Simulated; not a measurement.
# YNi5: magnetic states

The task, for YNi5: sweep the held total moment.

Computed with an electronic-structure code (DFT PBEsol, scalar-relativistic, plane waves, PAW, unless a step's input says otherwise).

1 further run of the same task is left out (it didn't finish).

## 1. The structure to begin with

The structure is hexagonal, space group P6/mmm (No. 191). The conventional cell has a = 4.883 Å, b = 4.883 Å, c = 3.967 Å, α = 90.00°, β = 90.00°, γ = 120.00°. Y (site symmetry 6/mmm) is surrounded by 18 Ni at 2.82 to 3.15 Å. Around Ni (site symmetry -6m2) lie 6 Ni at 2.43 Å. Around Ni (site symmetry mmm) lie 8 Ni at 2.43 to 2.44 Å.

As a file:

```cif
data_structure
_symmetry_space_group_name_H-M 'P6/mmm'
_symmetry_Int_Tables_number 191
_cell_length_a 4.8830
_cell_length_b 4.8830
_cell_length_c 3.9670
_cell_angle_alpha 90.000
_cell_angle_beta 90.000
_cell_angle_gamma 120.000
_cell_volume 81.92
loop_
_atom_site_label
_atom_site_type_symbol
_atom_site_symmetry_multiplicity
_atom_site_Wyckoff_symbol
_atom_site_fract_x
_atom_site_fract_y
_atom_site_fract_z
_atom_site_occupancy
Y1 Y 1 a 0.00000 0.00000 0.00000 1
Ni1 Ni 2 c 0.33333 0.66667 0.00000 1
Ni2 Ni 3 g 0.50000 0.00000 0.50000 1
```

The structure comes from the Crystallography Open Database; it is used as listed.

## 2. The base input

The input, input.yaml:

```yaml
crystal:
  lattice:
    - [4.8829991138, 0.0, 0.0]
    - [-2.4414995569, 4.2288012792, 0.0]
    - [0.0, 0.0, 3.967]
  atoms:
    - { symbol: "Y", position: [0.0, 0.0, 0.0] }
    - { symbol: Ni, position: [0.3333333333, 0.6666666667, 0.0], spin: 0.3 }
    - { symbol: Ni, position: [0.6666666667, 0.3333333333, 0.0], spin: 0.3 }
    - { symbol: Ni, position: [0.5, 0.0, 0.5], spin: 0.42 }
    - { symbol: Ni, position: [0.5, 0.5, 0.5], spin: 0.42 }
    - { symbol: Ni, position: [0.0, 0.5, 0.5], spin: 0.42 }
basis:
  ecutwfc: 420
kpoints:
  mp_grid: { grid: [12, 12, 10] }
hamiltonian:
  xc: pbesol
scf:
  occupations: { method: gaussian, width: 0.1 }
output:
  forces: true
  stress: true
  eigenvalues: true
  populations: true
magnetization:
  spin_polarized: true
```

Its results, from an earlier run: -5470.2984 eV/atom at zero smearing, pressure -7.19 GPa, largest force 0.000 eV/Å, no gap on the mesh, site moments Ni +0.29 (×2), Ni +0.38 (×3) μB, in 18 SCF cycles and 2.5 min.

## 3. Held total moment set to 0 μB

The input, input.yaml:

```yaml
crystal:
  lattice:
    - [4.8829991138, 0.0, 0.0]
    - [-2.4414995569, 4.2288012792, 0.0]
    - [0.0, 0.0, 3.967]
  atoms:
    - { symbol: "Y", position: [0.0, 0.0, 0.0] }
    - { symbol: Ni, position: [0.3333333333, 0.6666666667, 0.0] }
    - { symbol: Ni, position: [0.6666666667, 0.3333333333, 0.0] }
    - { symbol: Ni, position: [0.5, 0.0, 0.5] }
    - { symbol: Ni, position: [0.5, 0.5, 0.5] }
    - { symbol: Ni, position: [0.0, 0.5, 0.5] }
basis:
  ecutwfc: 420
kpoints:
  mp_grid: { grid: [12, 12, 10] }
hamiltonian:
  xc: pbesol
scf:
  occupations: { method: gaussian, width: 0.1 }
  lower_state_search: "off"
output:
  forces: true
  stress: true
  eigenvalues: true
magnetization:
  spin_polarized: true
  initial_magnetization: 0.0
  spin_locking: { lock_magnetization: hard }
```

The run is started by

```
$ dft run input.yaml --threads 1 --pin off --max-ram 2560MiB --backend cpu --events-out ev --progress --plain --runs-dir out
```

Output, cut to the lines that bear on the results:

```text
Warning: output.stress: scf.convergence.dr2_threshold = 1e-7 eV (the SCF's general default) is looser than the 6e-10 eV advised for a printed stress (1e-10 eV for each atom of the cell: 6). What an SCF threshold leaves in a stress goes as its square root, and in the free energy as the [...]
Warning: RAYON_NUM_THREADS=1 ignored (pool sized by the plan → 1); use --threads N
[...]
Pseudopotentials: kind: paw
Pseudopotential: Y, paw, valence charge 11, recommended cutoff 420 eV (normal), Y.paw
Pseudopotential: Ni, paw, valence charge 18, recommended cutoff 420 eV (normal), Ni.paw
Functional definition: PBEsol
[...]
Crystal: 6 atoms, lattice volume = 81.916 Å³
Basis set: ecut = 420 eV, 1639 PW (Γ), exchange–correlation on 72×72×54 points (8 copies of the dense FFT grid, shifted against one another)
Bands: 61, of which v1, the nominal top of the filled ones, is band 51 counted from 1 (50 counted from 0)
Symmetry: 24 space group operations
Space group: P6/mmm (ITA 191), of the structure as read, at distance tolerance 4.3e-5 Å
k-points: 114 of 1440
[...]
SCF iter   1: F=—  HF=-32822.075575 eV  |F-HF|=—  |Δ(HF+E_count)|=         —  Δρ=2.99e-2 (↑2.99e-2 ↓2.99e-2)  dr2=2.36e0  dr2_m=0.00e0  M=0.000 μB ∫|m|=0.000 μB  β_m=0.30  ethr=2.33e-3  ⟨swp⟩=1.7  Hψ=28691  notcnv=0
[...]
spin=Collinear: Kerker preconditioning applied to the charge; magnetization (m = ρ↑ − ρ↓) channel mixes plain (no charge-response kernel on spin).
[...]
SCF iter  15: F=-32821.781069 eV  HF=-32821.781069 eV  |F-HF|=1.51e-8  |Δ(HF+E_count)|=   4.73e-9  Δρ=2.54e-6 (↑2.54e-6 ↓2.54e-6)  dr2=1.56e-8  dr2_m=0.00e0  M=0.000 μB ∫|m|=0.000 μB  ethr=9.90e-11  ⟨swp⟩=8.5  Hψ=22330  notcnv=0
[...]
SCF converged after 15 iterations
Stability checked in part: among states of this total moment the steps that led to this state did not find it unstable. No probe was made; neither looks for a lower state of another moment (fixed_total_moment; see scf.lower_state_search)
Magnetization: 0.0000 μB (50.5000 up, 50.5000 down)
Absolute magnetization: 0.0000 μB (∫|ρ↑−ρ↓|)
Spin contamination: 0.0000 ħ² per cell (⟨S²⟩ above its minimum at these occupations)
Per-site moments (μB) at R_I (Å): [(0.0, 1.162920351781059), (0.0, 1.0037614002768327), (0.0, 1.0037614002768327), (0.0, 1.0037614002768327), (0.0, 1.003761400276833), (0.0, 1.0037614002768327)]
Free energy (F): -32821.781069 eV
[...]
E sigma→0 (E₀):  -32821.759054 eV
Entropy (-TS):   -0.044031 eV (-7.339 meV/atom)
Fermi energy:    15.471072 (↑ 15.471072, ↓ 15.471072) eV
[...]
--- Forces (eV/Å), atoms counted from 1 ---
  atom   1  Y      0.00000000     0.00000000     0.00000000
  atom   2  Ni     0.00000000     0.00000000     0.00000000
  atom   3  Ni     0.00000000    -0.00000000     0.00000000
  atom   4  Ni     0.00000000     0.00000000     0.00000000
  atom   5  Ni     0.00000000     0.00000000     0.00000000
  atom   6  Ni    -0.00000000    -0.00000000     0.00000000
[...]
--- Stress (GPa, compression-positive) ---
       -7.106498      -0.000000       0.000000
        0.000000      -7.106498       0.000000
        0.000000       0.000000      -8.584336
  P = ⅓ Tr σ = -7.5991 GPa (-75.991 kbar)
--- Band table (eV; the first three rows and the last of 228) ---
[...]
```

It took 49 s on 1 thread of Arm Neoverse V1, shared host; peak memory 0.86 GiB.

Read-out: -5470.2932 eV/atom at zero smearing, pressure -7.60 GPa and no gap on the mesh. The log warns that no starting moments were given.

## 4. Held total moment set to 1.88 μB

input.yaml, as its differences from that of step 3:

```diff
@@ -27,3 +27,3 @@
   spin_polarized: true
-  initial_magnetization: 0.0
+  initial_magnetization: 1.88
   spin_locking: { lock_magnetization: hard }
```

The run is started by

```
$ dft run input.yaml --threads 1 --pin off --max-ram 2560MiB --backend cpu --events-out ev --progress --plain --runs-dir out
```

Output:

```text
Warning: output.stress: scf.convergence.dr2_threshold = 1e-7 eV (the SCF's general default) is looser than the 6e-10 eV advised for a printed stress (1e-10 eV for each atom of the cell: 6). What an SCF threshold leaves in a stress goes as its square root, and in the free energy as the threshold itself, and one threshold admits the most on a small cell: of the crystals measured, under no hybrid functional and no lock of the moments, on runs that ended without the residual-converged pass, on stresses that held no estimate of that error, the worst erred by over 100 MPa in a component at 1e-7 eV an atom and by under 5 at 1e-10. Set scf.convergence.dr2_threshold to 6e-10 eV or tighter. The threshold is an SCF's pass mark: one that does not reach it within its budget of iterations ends unconverged, or closes short of it on a stop that the run arms, and scf.convergence.dr2_threshold's page says what that costs each kind of run
Warning: RAYON_NUM_THREADS=1 ignored (pool sized by the plan → 1); use --threads N
Engine: dft, aarch64-unknown-linux-gnu
[... 4 set-up lines as earlier in the session ...]
  exchange = pbesol_x
  correlation = pbesol_c
Crystal: 6 atoms, lattice volume = 81.916 Å³
Basis set: ecut = 420 eV, 1639 PW (Γ), exchange–correlation on 72×72×54 points (8 copies of the dense FFT grid, shifted against one another)
Bands: 62, of which v1, the nominal top of the filled ones, is band 51 counted from 1 (50 counted from 0)
[... 2 set-up lines as earlier in the session ...]
Magnetic group: BNS 191.233 (UNI 1463), of the structure as read, at distance tolerance 4.3e-5 Å
k-points: 114 of 1440
Non-local potential: Y, projectors of the file, l = 0: 3, l = 1: 2, l = 2: 2, l = 3: 1
Non-local potential: Ni, projectors of the file, l = 0: 3, l = 1: 2, l = 2: 3, l = 3: 1
PAW form: soft (Blöchl's): semilocal exchange-correlation on the pseudo side does not see the compensation charge
PAW frozen core: Y, regenerated for the run's functional, and the local potential with it (the file was generated under x = pbe(κ = 0.804, μ = 0.2195149727645171), c = pbe(β = 0.06672455060314922))
PAW frozen core: Ni, regenerated for the run's functional, and the local potential with it (the file was generated under x = pbe(κ = 0.804, μ = 0.2195149727645171), c = pbe(β = 0.06672455060314922))
PAW one-centre angular grid: Y, 590 points (default); XC on 64 Gauss nodes
PAW one-centre angular grid: Ni, 590 points (default); XC on 64 Gauss nodes
Initial density: superposition of atomic densities (chi_scale 0.1, normalization cell, long waves kept (reshape's long-wave potential 0.00 eV rms))
Starting moments: Σ|m| = 1.88 μB on 6 of 6 sites
Initial wavefunctions: pseudopotential atomic-orbital guess
Functional: x = pbesol(κ = 0.804, μ = 0.12345679012345678), c = pbesol(β = 0.046)
iter 1 solved again at ethr=2.70e-3 eV; its pass at ethr=3.10e-3 eV (dr2=2.72e0 eV) is discarded
SCF iter   1: F=—  HF=-32822.093634 eV  |F-HF|=—  |Δ(HF+E_count)|=         —  Δρ=5.19e-2 (↑1.96e-2 ↓5.19e-2)  dr2=2.74e0  dr2_m=2.84e-1  M=1.880 μB ∫|m|=1.896 μB  β_m=0.30  ethr=2.70e-3  ⟨swp⟩=1.7  Hψ=58752  notcnv=0
preconditioner: auto → Kerker (q_TF=auto, 2.825 Å⁻¹)  [metal: Δε(μ)=0.003 eV  Ē_g=8.438 eV  σ=0.100 eV  W_gap=0.01  n_scr=26 (ndim 8)  ℏωp=31.5 eV  f_vac=0.000  D(μ)=5.90/eV (n_scr^D=70)]
spin=Collinear: Kerker preconditioning applied to the charge; magnetization (m = ρ↑ − ρ↓) channel mixes plain (no charge-response kernel on spin).
SCF iter   2: F=—  HF=-32822.028677 eV  |F-HF|=—  |Δ(HF+E_count)|=   6.50e-2  Δρ=3.95e-2 (↑3.37e-2 ↓3.95e-2)  dr2=3.07e0  dr2_m=1.37e-1  M=1.880 μB ∫|m|=1.916 μB  β_m=0.26  ethr=2.70e-3  ⟨swp⟩=2.1  Hψ=21985  notcnv=0
SCF iter   3: F=—  HF=-32821.900228 eV  |F-HF|=—  |Δ(HF+E_count)|=   1.28e-1  Δρ=2.40e-2 (↑1.71e-2 ↓2.40e-2)  dr2=1.05e0  dr2_m=1.34e-1  M=1.880 μB ∫|m|=1.954 μB  β_m=0.31  ethr=2.70e-3  ⟨swp⟩=2.0  Hψ=18060  notcnv=0  defer=833
SCF iter   4: F=—  HF=-32821.878275 eV  |F-HF|=—  |Δ(HF+E_count)|=   2.20e-2  Δρ=1.44e-2 (↑9.27e-3 ↓1.44e-2)  dr2=3.33e-1  dr2_m=5.77e-2  M=1.880 μB ∫|m|=2.021 μB  β_m=0.25  ethr=1.04e-3  ⟨swp⟩=2.0  Hψ=14982  notcnv=0  defer=836
SCF iter   5: F=—  HF=-32821.837607 eV  |F-HF|=—  |Δ(HF+E_count)|=   4.07e-2  Δρ=7.12e-3 (↑5.92e-3 ↓7.12e-3)  dr2=1.57e-1  dr2_m=1.71e-2  M=1.880 μB ∫|m|=2.114 μB  β_m=0.50  ethr=3.29e-4  ⟨swp⟩=2.0  Hψ=16565  notcnv=0  defer=836
SCF iter   6: F=—  HF=-32821.795097 eV  |F-HF|=—  |Δ(HF+E_count)|=   4.25e-2  Δρ=3.80e-3 (↑1.86e-3 ↓3.80e-3)  dr2=2.18e-2  dr2_m=1.08e-3  M=1.880 μB ∫|m|=2.247 μB  β_m=0.75  ethr=1.55e-4  ⟨swp⟩=2.0  Hψ=19958  notcnv=0  defer=835
SCF iter   7: F=—  HF=-32821.792932 eV  |F-HF|=—  |Δ(HF+E_count)|=   2.17e-3  Δρ=3.17e-3 (↑2.58e-3 ↓3.17e-3)  dr2=2.05e-2  dr2_m=1.20e-4  M=1.880 μB ∫|m|=2.302 μB  β_m=0.78  ethr=2.15e-5  ⟨swp⟩=2.1  Hψ=19652  notcnv=0  defer=829
SCF iter   8: F=—  HF=-32821.791097 eV  |F-HF|=—  |Δ(HF+E_count)|=   1.83e-3  Δρ=6.11e-4 (↑6.11e-4 ↓5.82e-4)  dr2=9.86e-4  dr2_m=2.50e-5  M=1.880 μB ∫|m|=2.301 μB  β_m=0.89  ethr=2.03e-5  ⟨swp⟩=1.3  Hψ=14140  notcnv=0  defer=829
SCF iter   9: F=—  HF=-32821.791090 eV  |F-HF|=—  |Δ(HF+E_count)|=   7.54e-6  Δρ=4.45e-4 (↑1.27e-4 ↓4.45e-4)  dr2=1.78e-4  dr2_m=2.76e-5  M=1.880 μB ∫|m|=2.299 μB  β_m=0.94  ethr=9.76e-7  ⟨swp⟩=1.5  Hψ=14578  notcnv=0  defer=826
SCF iter  10: F=—  HF=-32821.791075 eV  |F-HF|=—  |Δ(HF+E_count)|=   1.52e-5  Δρ=1.36e-4 (↑6.92e-5 ↓1.36e-4)  dr2=2.43e-5  dr2_m=1.67e-6  M=1.880 μB ∫|m|=2.297 μB  β_m=0.96  ethr=1.76e-7  ⟨swp⟩=1.8  Hψ=16375  notcnv=0  defer=826
SCF iter  11: F=—  HF=-32821.791070 eV  |F-HF|=—  |Δ(HF+E_count)|=   4.41e-6  Δρ=9.19e-5 (↑5.20e-5 ↓9.19e-5)  dr2=1.36e-5  dr2_m=3.15e-7  M=1.880 μB ∫|m|=2.297 μB  β_m=0.96  ethr=2.41e-8  ⟨swp⟩=2.0  Hψ=18764  notcnv=0  defer=828
SCF iter  12: F=—  HF=-32821.791070 eV  |F-HF|=—  |Δ(HF+E_count)|=   5.51e-7  Δρ=4.58e-5 (↑2.84e-5 ↓4.58e-5)  dr2=3.47e-6  dr2_m=6.96e-8  M=1.880 μB ∫|m|=2.297 μB  β_m=0.98  ethr=1.35e-8  ⟨swp⟩=1.0  Hψ=13304  notcnv=0  defer=828
iter 13 met the thresholds in force, and the SCF goes on: an eigenvalue changes by 0.75 meV, over its tolerance of 0.50 meV (output.eigenvalues, Limitations)
SCF iter  13: F=-32821.791069 eV  HF=-32821.791069 eV  |F-HF|=5.10e-8  |Δ(HF+E_count)|=   2.47e-7  Δρ=6.10e-6 (↑3.07e-6 ↓6.10e-6)  dr2=5.57e-8  dr2_m=1.89e-9  M=1.880 μB ∫|m|=2.296 μB  β_m=0.96  ethr=9.90e-11  ⟨swp⟩=9.3  Hψ=60299  notcnv=0
SCF iter  14: F=-32821.791069 eV  HF=-32821.791069 eV  |F-HF|=1.22e-8  |Δ(HF+E_count)|=   3.69e-9  Δρ=2.76e-6 (↑1.53e-6 ↓2.76e-6)  dr2=1.28e-8  dr2_m=3.04e-10  M=1.880 μB ∫|m|=2.296 μB  ethr=5.51e-11  ⟨swp⟩=2.0  Hψ=39812  notcnv=0
SCF 1 converged in 14 iterations: F = -32821.791069 eV  dr2 = 1.28e-8
SCF converged after 14 iterations
Stability checked in part: among states of this total moment the steps that led to this state did not find it unstable. No probe was made; neither looks for a lower state of another moment (fixed_total_moment; see scf.lower_state_search)
an eigenvalue changed by more than its tolerance at an iteration that met the thresholds in force, so the SCF went on 1 time: the last check found none over its tolerance
Magnetization: 1.8800 μB (51.4400 up, 49.5600 down)
Absolute magnetization: 2.2982 μB (∫|ρ↑−ρ↓|, with the PAW one-centre terms)
Spin contamination: 0.0297 ħ² per cell (⟨S²⟩ above its minimum at these occupations)
Per-site moments (μB) at R_I (Å): [(-0.04198767155670374, 1.162920351781059), (0.35134095021043327, 1.0037614002768327), (0.35134095021043327, 1.0037614002768327), (0.45924633741062293, 1.0037614002768327), (0.45924633741062265, 1.003761400276833), (0.45924633741062254, 1.0037614002768327)]
Free energy (F): -32821.791069 eV
Harris-Foulkes:  -32821.791069 eV  (|F-HF|=1.22e-8)
Internal energy: -32821.765154 eV  (E = F + TS)
E sigma→0 (E₀):  -32821.778112 eV
Entropy (-TS):   -0.025915 eV (-4.319 meV/atom)
Fermi energy:    15.521474 (↑ 15.585384, ↓ 15.457565) eV
--- Per-component energies (eV) ---
  E_band       = -1682.361331
  E_kinetic    = 1722.005447
  E_local      = -21176.323161  (includes V_loc(G=0)·N_el)
  E_nonlocal   = 3233.515170
  E_hartree    = 8979.317587
  E_xc         = -594.815975
  E_vxc        = -745.733858  (∫ρ·V_xc dr)
  E_paw        = -10749.169864  (= ΣΔE_a)
  E_vpaw       = -2674.459795  (= ΣTr[D̂ρ^β])
  E_aug_tail   = 0.002596  (compensation charges beyond the density's cutoff)
  E_ewald      = -14237.432170
  E_core_change = 1.135217  (= ΣΔE_core)
  E_smearing   = -0.025915  (= −TS)
  E_closure    = -0.000000  (closes the sum)
  Σ components = -32821.791069   (vs F -32821.791069, Δ=0.00e0)
--- Forces (eV/Å), atoms counted from 1 ---
  atom   1  Y      0.00000000     0.00000000     0.00000000
  atom   2  Ni     0.00000000     0.00000000     0.00000000
  atom   3  Ni     0.00000000    -0.00000000     0.00000000
  atom   4  Ni    -0.00000000    -0.00000000     0.00000000
  atom   5  Ni     0.00000000    -0.00000000     0.00000000
  atom   6  Ni     0.00000000     0.00000000     0.00000000
  max |Σ_I F_I| component: 4.63e-18 eV/Å
--- Stress (GPa, compression-positive) ---
       -6.573424       0.000000       0.000000
        0.000000      -6.573424       0.000000
        0.000000       0.000000      -7.742828
  P = ⅓ Tr σ = -6.9632 GPa (-69.632 kbar)
--- Band table (eV; the first three rows and the last of 228) ---
  k-point 0 ↑: bands = ["-87.5208", "-87.4974", "-87.4974", "-87.2647", "-87.2632", "-48.2945", "-48.1648", "-48.1418", "-48.1418", "-48.0475", "-48.0475", "-48.0284", "-47.9341", "-47.8823", "-47.8823", "-47.8233", "-47.7045", "-47.7045", "-47.6820", "-47.6820", "-26.2909", "-6.3647", "-6.3647", "-6.3325", "7.5534", "11.1045", "12.0015", "12.0015", "12.1452", "12.1795", "12.2107", "12.2107", "12.5497", "12.5497", "12.8180", "13.3252", "13.3252", "13.8145", "13.8145", "14.0368", "14.0816", "14.0816", "14.4610", "14.4610", "14.4966", "14.6948", "14.6948", "15.3197", "15.3197", "15.3322", "16.6346", "16.8016", "16.8016", "16.8203", "17.5831", "18.1149", "18.1149", "19.7630", "19.7630", "23.3466", "23.7550", "23.7550"]
  k-point 1 ↑: bands = ["-87.5207", "-87.4974", "-87.4974", "-87.2648", "-87.2632", "-48.2976", "-48.1594", "-48.1415", "-48.1415", "-48.0487", "-48.0487", "-48.0252", "-47.9397", "-47.8823", "-47.8823", "-47.8233", "-47.7032", "-47.7032", "-47.6823", "-47.6823", "-26.2903", "-6.3637", "-6.3637", "-6.3452", "7.6630", "11.1189", "11.9471", "11.9779", "11.9779", "12.1827", "12.2482", "12.2482", "12.5791", "12.5791", "13.1288", "13.3754", "13.3754", "13.7075", "13.7075", "13.9916", "14.2122", "14.2122", "14.4648", "14.4648", "14.4928", "14.7019", "14.7019", "15.2111", "15.2111", "15.3322", "16.1666", "16.6236", "16.7434", "16.7434", "17.8214", "17.8214", "17.9869", "20.1978", "20.1978", "23.6153", "23.6153", "23.7801"]
  k-point 2 ↑: bands = ["-87.5203", "-87.4974", "-87.4974", "-87.2652", "-87.2632", "-48.3053", "-48.1437", "-48.1408", "-48.1408", "-48.0519", "-48.0519", "-48.0174", "-47.9558", "-47.8823", "-47.8823", "-47.8233", "-47.7001", "-47.7001", "-47.6831", "-47.6831", "-26.2887", "-6.3783", "-6.3611", "-6.3611", "7.9852", "11.1341", "11.6240", "11.9203", "11.9203", "12.2734", "12.3566", "12.3566", "12.6640", "12.6640", "13.4928", "13.4928", "13.5594", "13.5594", "13.6761", "13.8623", "14.4279", "14.4279", "14.4765", "14.4765", "14.4827", "14.7408", "14.7408", "14.9221", "14.9221", "15.1232", "15.3322", "16.5685", "16.5685", "16.5862", "17.3362", "17.3362", "18.5599", "21.0826", "21.0826", "23.2287", "23.2287", "24.0130"]
  k-point 113 ↓: bands = ["-86.9443", "-86.9443", "-86.9332", "-86.8326", "-86.8326", "-47.6386", "-47.6386", "-47.5225", "-47.5207", "-47.5207", "-47.5140", "-47.4797", "-47.4797", "-47.4079", "-47.3700", "-47.3700", "-47.3095", "-47.3095", "-47.3091", "-47.3088", "-26.3113", "-6.4914", "-6.4051", "-6.4051", "11.1402", "11.1402", "11.5697", "11.5697", "12.3046", "12.3797", "13.0687", "13.0687", "13.0914", "13.0961", "13.0961", "13.7203", "13.7203", "13.7697", "13.7697", "13.8796", "14.0770", "14.5007", "14.5007", "14.5787", "14.8583", "14.9759", "15.0280", "15.0280", "15.1553", "15.5382", "15.5382", "16.1718", "16.1718", "16.3892", "17.1690", "19.5241", "19.5241", "19.7241", "19.7241", "20.8361", "25.1262", "25.2325"]
```

Run time: 1.9 min. Hardware: 1 thread of Arm Neoverse V1, shared host; peak memory 0.93 GiB.

Read-out: -5470.2964 eV/atom at zero smearing, pressure -6.96 GPa and no gap on the mesh. Site moments in spheres: Ni +0.35 (×2), Ni +0.46 (×3) μB; cell moment 1.88 μB.

## 5. Held total moment: 3.75 μB

input.yaml, as its differences from that of step 4:

```diff
@@ -27,3 +27,3 @@
   spin_polarized: true
-  initial_magnetization: 1.88
+  initial_magnetization: 3.75
   spin_locking: { lock_magnetization: hard }
```

The run is started by

```
$ dft run input.yaml --threads 1 --pin off --max-ram 2560MiB --backend cpu --events-out ev --progress --plain --runs-dir out
```

Output, cut to the lines that bear on the results:

```text
[...]
SCF converged after 16 iterations
Stability checked in part: among states of this total moment the steps that led to this state did not find it unstable. No probe was made; neither looks for a lower state of another moment (fixed_total_moment; see scf.lower_state_search)
an eigenvalue changed by more than its tolerance at an iteration that met the thresholds in force, so the SCF went on 2 times, its first undamped step at iteration 14: the last check found none over its tolerance
Magnetization: 3.7500 μB (52.3750 up, 48.6250 down)
Absolute magnetization: 3.7533 μB (∫|ρ↑−ρ↓|, with the PAW one-centre terms)
Spin contamination: 0.0342 ħ² per cell (⟨S²⟩ above its minimum at these occupations)
Per-site moments (μB) at R_I (Å): [(0.026312424201279955, 1.162920351781059), (0.6530818656888715, 1.0037614002768327), (0.653081865688872, 1.0037614002768327), (0.7755651521586013, 1.0037614002768327), (0.7755651521586006, 1.003761400276833), (0.7755651521586006, 1.0037614002768327)]
Free energy (F): -32821.284711 eV
[...]
E sigma→0 (E₀):  -32821.266502 eV
Entropy (-TS):   -0.036418 eV (-6.070 meV/atom)
Fermi energy:    15.746178 (↑ 16.210689, ↓ 15.281667) eV
[...]
--- Forces (eV/Å), atoms counted from 1 ---
  atom   1  Y      0.00000000     0.00000000     0.00000000
  atom   2  Ni     0.00000000     0.00000000     0.00000000
  atom   3  Ni     0.00000000    -0.00000000     0.00000000
  atom   4  Ni     0.00000000     0.00000000     0.00000000
  atom   5  Ni     0.00000000     0.00000000     0.00000000
  atom   6  Ni     0.00000000    -0.00000000     0.00000000
[...]
--- Stress (GPa, compression-positive) ---
       -4.385912      -0.000000       0.000000
       -0.000000      -4.385912       0.000000
        0.000000       0.000000      -6.194031
  P = ⅓ Tr σ = -4.9886 GPa (-49.886 kbar)
--- Band table (eV; the first three rows and the last of 228) ---
[...]
```

It took 2.3 min on 1 thread of Arm Neoverse V1, shared host; peak memory 0.96 GiB.

Result: -5470.2111 eV/atom at zero smearing, pressure -4.99 GPa and no gap on the mesh. Site moments in spheres: Ni +0.65 (×2), Ni +0.78 (×3) μB; cell moment 3.75 μB.

[end of part 1 of 2]
